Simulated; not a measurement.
Wanted: the native input for a run.

```yaml
Task: single point
Functional: PBEsol
Potentials_or_basis: built-in PAW
Cutoff: "420 eV (not typed: the program's choice for these potentials)"
k_mesh: 5 × 5 × 5
Occupations: fermi-dirac, width 0.05 eV
Spin: collinear spin, ferromagnetic start
Starting_moments: "[3.0, 3.0, 3.0, 3.0, 0.0, 0.0, 0.0, 0.0] μB"
Fixed_moment: 12 μB
```

The system is CoSi.

```
CELL_PARAMETERS angstrom
4.43800 0.00000 0.00000
0.00000 4.43800 0.00000
0.00000 0.00000 4.43800
ATOMIC_POSITIONS crystal
Co 0.86000 0.64000 0.36000
Co 0.64000 0.36000 0.86000
Co 0.36000 0.86000 0.64000
Co 0.14000 0.14000 0.14000
Si 0.15700 0.34300 0.65700
Si 0.34300 0.65700 0.15700
Si 0.65700 0.15700 0.34300
Si 0.84300 0.84300 0.84300
```

These files were run (other wordings do the same):

input.yaml

```yaml
crystal:
  lattice:
    - [4.438, 0.0, 0.0]
    - [0.0, 4.438, 0.0]
    - [0.0, 0.0, 4.438]
  atoms:
    - { symbol: Co, position: [0.86, 0.64, 0.36], spin: 3.0 }
    - { symbol: Co, position: [0.64, 0.36, 0.86], spin: 3.0 }
    - { symbol: Co, position: [0.36, 0.86, 0.64], spin: 3.0 }
    - { symbol: Co, position: [0.14, 0.14, 0.14], spin: 3.0 }
    - { symbol: Si, position: [0.157, 0.343, 0.657] }
    - { symbol: Si, position: [0.343, 0.657, 0.157] }
    - { symbol: Si, position: [0.657, 0.157, 0.343] }
    - { symbol: Si, position: [0.843, 0.843, 0.843] }
hamiltonian:
  xc: pbesol
  pseudopotentials: { kind: paw }
magnetization:
  spin_polarized: true
  initial_magnetization: 12.0
  spin_locking: { lock_magnetization: hard }
kpoints:
  mp_grid: { grid: [5, 5, 5] }
scf:
  occupations: { method: fermi_dirac, width: 0.05 }
  lower_state_search: "off"
output:
  forces: true
  stress: true
  eigenvalues: true
```

Potentials or basis: built-in PAW.

Launch:

```console
$ dft run input.yaml --threads 4 --pin off --max-ram 11264MiB --backend cpu --events-out ev --progress --plain --runs-dir out
```

Results of the run:

```yaml
Pressure: 38.2 GPa
Largest_force: 0.738 eV/Å
Net_moment: 12.00 μB per cell
Absolute_moment: 12.00 μB per cell
Site_moments: Co +2.27; Si +0.30 μB
```

Caveat: the pressure on the cell as given is tens of GPa; the total moment is fixed, so each spin has its own Fermi level; the PAW data sets come from PBE, with cores solved anew for the run's functional, which leaves a small shift of forces and pressure; the thresholds are loose for stress.

Wall time 3.3 s on 4 threads of Arm Neoverse V2, on a shared host, peak memory 0.42 GiB.
